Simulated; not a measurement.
# C2H6BFO2: single points with varied inputs, part 2 of 2

Gaussian basis; the settings change from run to run. Earlier steps stand in the parts before.

### Step 9. r2SCAN0/def2-SVPD

Set apart from the defaults: multiplicity 3, D3(BJ) with three-body dispersion, high accuracy.

The input, in.yaml:

```yaml
crystal:
  periodic: [false, false, false]
  atoms:
    - {symbol: B, position_ang: [-0.389595, -1.785047, -0.247658]}
    - {symbol: C, position_ang: [-0.433582, -0.177227, -0.301611]}
    - {symbol: O, position_ang: [-0.157810, -1.764181, 1.226537]}
    - {symbol: F, position_ang: [-1.485433, 0.465575, 0.124805]}
    - {symbol: O, position_ang: [0.571001, 0.583817, -0.489713]}
    - {symbol: C, position_ang: [0.527307, 1.979355, -0.116602]}
    - {symbol: H, position_ang: [-1.470929, -2.234035, -0.546314]}
    - {symbol: H, position_ang: [0.535179, -2.194429, -0.914907]}
    - {symbol: H, position_ang: [0.781374, -1.853751, 1.398144]}
    - {symbol: H, position_ang: [1.512480, 2.365123, -0.359190]}
    - {symbol: H, position_ang: [-0.241285, 2.494301, -0.689891]}
    - {symbol: H, position_ang: [0.328192, 2.065399, 0.950400]}
basis:
  gaussian: {orbitals: def2-SVPD}
magnetization: {spin_polarized: true, initial_magnetization: 2}
hamiltonian: {xc: {name: r2SCAN0}, dispersion: d3bjatm}
accuracy: high
output: {forces: true}
```

On the command line:

```sh
> dft run in.yaml --threads 4 --pin off --events-out ev --progress --plain --max-ram 10444MiB
```

The log of the run:

```text
Functional definition: r2SCAN0
  name "r2SCAN0"
  cite "Bursch, Neugebauer, Ehlert & Grimme, J. Chem. Phys. 156, 134105 (2022) doi:10.1063/5.0086040"
  cite "Furness, Kaplan, Ning, Perdew & Sun, J. Phys. Chem. Lett. 11, 8208 (2020) doi:10.1021/acs.jpclett.0c02405"
  cite "Furness, Kaplan, Ning, Perdew & Sun, J. Phys. Chem. Lett. 11, 9248 (2020) doi:10.1021/acs.jpclett.0c03077"
  parent r2scan
  parameter a = 0.25
  parameter k0 = 0.174
  parameter k1 = 0.065
  parameter a1 = 4.9479
  exchange = (1 - a)*r2scan_x(k0 = k0, k1 = k1, a1 = a1) + a*exact_x
  correlation = r2scan_c
3629 factors; integrals over basis functions are off by at most 3.4e-9 eV
mean field evaluation 1: about -9636.8294 eV, gradient 3.3e1 eV
mean field evaluation 2: about -9634.5029 eV, gradient 4.3e1 eV
mean field evaluation 4: about -9641.3314 eV, gradient 3.0e0 eV
mean field evaluation 8: about -9641.6213 eV, gradient 2.7e-1 eV
mean field evaluation 16: about -9641.6221 eV, gradient 3.2e-3 eV
mean field evaluation 32: about -9641.6221 eV, gradient 3.9e-7 eV
mean field -9641.62206784 eV, -354.3230756671 hartree, gradient 5.1e-8 eV, S^2 2.016752; 2 other end points of the search recorded, 0 dependent functions left out
the calculation of the forces begins
reference -9641.62207179 eV, -354.3230758120 hartree; 25, 23 occupied and 152, 154 virtual orbitals, 3629 factors
Total energy: -9641.68547888 eV, -354.3254059797 hartree
Atom 0 at    -0.389595    -1.785047    -0.247658 Å, force     0.691806    -0.668260     1.188033 eV/Å
Atom 1 at    -0.433582    -0.177227    -0.301611 Å, force    -1.891225    -0.510603    -1.095207 eV/Å
Atom 2 at    -0.157810    -1.764181     1.226537 Å, force    -0.332345    -1.297826    -0.547492 eV/Å
Atom 3 at    -1.485433     0.465575     0.124805 Å, force    -2.146850     0.405281     0.747849 eV/Å
Atom 4 at     0.571001     0.583817    -0.489713 Å, force     3.652424     2.324782    -0.569249 eV/Å
Atom 5 at     0.527307     1.979355    -0.116602 Å, force    -0.003101    -1.130148    -0.365851 eV/Å
Atom 6 at    -1.470929    -2.234035    -0.546314 Å, force    -0.430984     0.389807     0.215013 eV/Å
Atom 7 at     0.535179    -2.194429    -0.914907 Å, force     0.229431     0.214271     0.205970 eV/Å
Atom 8 at     0.781374    -1.853751     1.398144 Å, force     0.319185     0.028959     0.116855 eV/Å
Atom 9 at     1.512480     2.365123    -0.359190 Å, force     0.087571     0.064743    -0.014583 eV/Å
Atom 10 at    -0.241285     2.494301    -0.689891 Å, force    -0.118055     0.109816    -0.053240 eV/Å
Atom 11 at     0.328192     2.065399     0.950400 Å, force    -0.057857     0.069179     0.171902 eV/Å
Dipole moment:     0.448058     0.282264     0.283927 e Å
```

It took 35 s on 4 threads of Arm Neoverse V2, shared host; peak memory 1.5 GiB.

Largest force 4.367 eV/Å, dipole 2.89 D, ⟨S²⟩ 2.017.

### Step 10. MP2/cc-pVTZ-DK

Options: charge -1, multiplicity 2, correlated electrons set to all.

in.yaml: that of step 9 with these lines changed.

```diff
@@ -16,6 +16,6 @@
 basis:
-  gaussian: {orbitals: def2-SVPD}
-magnetization: {spin_polarized: true, initial_magnetization: 2}
-hamiltonian: {xc: {name: r2SCAN0}, dispersion: d3bjatm}
-accuracy: high
-output: {forces: true}
+  gaussian: {orbitals: cc-pVTZ-DK}
+total_charge: -1
+magnetization: {spin_polarized: true, initial_magnetization: 1}
+hamiltonian: {xc: {name: HF}}
+correlation: {method: mp2, electrons: all}
```

Launched as before.

The log of the run:

```text
Functional definition: HF
  name "HF"
  cite "Fock, Z. Phys. 61, 126 (1930) doi:10.1007/BF01340294"
  parent pbe
  exchange = exact_x
  correlation = 0
1554 factors; integrals over basis functions are off by at most 1.5e-3 eV
mean field evaluation 1: about -9609.3493 eV, gradient 3.0e1 eV
mean field evaluation 2: about -9609.3590 eV, gradient 3.0e1 eV
mean field evaluation 4: about -9614.9104 eV, gradient 4.7e0 eV
mean field evaluation 8: about -9615.4795 eV, gradient 2.7e-1 eV
mean field evaluation 16: about -9614.4213 eV, gradient 2.7e0 eV
mean field -9615.47947327 eV, -353.3623530368 hartree, gradient 4.7e-6 eV, S^2 0.766938; 3 other end points of the search recorded, 0 dependent functions left out
reference -9615.47947327 eV, -353.3623530368 hartree; 25, 24 occupied and 239, 240 virtual orbitals, 1554 factors
second order -34.43016108 eV of doubles, -0.00000000 eV of singles
Total energy: -9649.90963436 eV, -354.6276381190 hartree
Relativity: scalar
```

It took 12 s on 4 threads of Arm Neoverse V2, shared host; peak memory 0.79 GiB.

⟨S²⟩ 0.767.

### Step 11. The runs in one table

```csv
level,charge,multiplicity,geometry,functions,energy (eV),time
PBE-QIDH/STO-3G,0,1,relaxed,36,-9509.487,0.65 s
PBEsol/def2-TZVPD,0,1,relaxed,285,-9617.074,21 s
r2SCANh/6-31G*,-1,2,shaken,102,-9637.273,18 s
LC-wPBE/def2-SVPD,1,2,relaxed,177,-9635.898,12 s
RPA/6-31G*,0,1,relaxed,102,-9641.195,1.7 s
wB97M-V/6-31G,0,1,relaxed,66,-9651.225,20 s
revPBE0/6-31G,0,1,relaxed,66,-9650.472,1 s
r2SCAN0/def2-SVPD,0,3,relaxed,177,-9641.685,35 s
MP2/cc-pVTZ-DK,-1,2,relaxed,264,-9649.910,12 s
```

### Step 12. Outcome

This closing draws on all 2 parts.

| quantity | value |
| --- | --- |
| runs | 9 |
| quickest | PBE-QIDH/STO-3G, 0.65 s |
| slowest | r2SCAN0/def2-SVPD, 35 s |
| spread of total energies, same state and geometry | 141.7 eV |
| dipole, same state and geometry | 6.57 to 6.73 D |

Run time spans a factor of 53, from PBE-QIDH/STO-3G to r2SCAN0/def2-SVPD. The jobs differ in tasks and options as well as level. Total energies at one charge and spin differ by 142 eV between levels, so only differences within one level mean anything. At the PBE0-D4/def2-TZVP geometry and in the same state, the sound runs without point charges leave forces up to 3.06 eV/Å (revPBE0/6-31G).
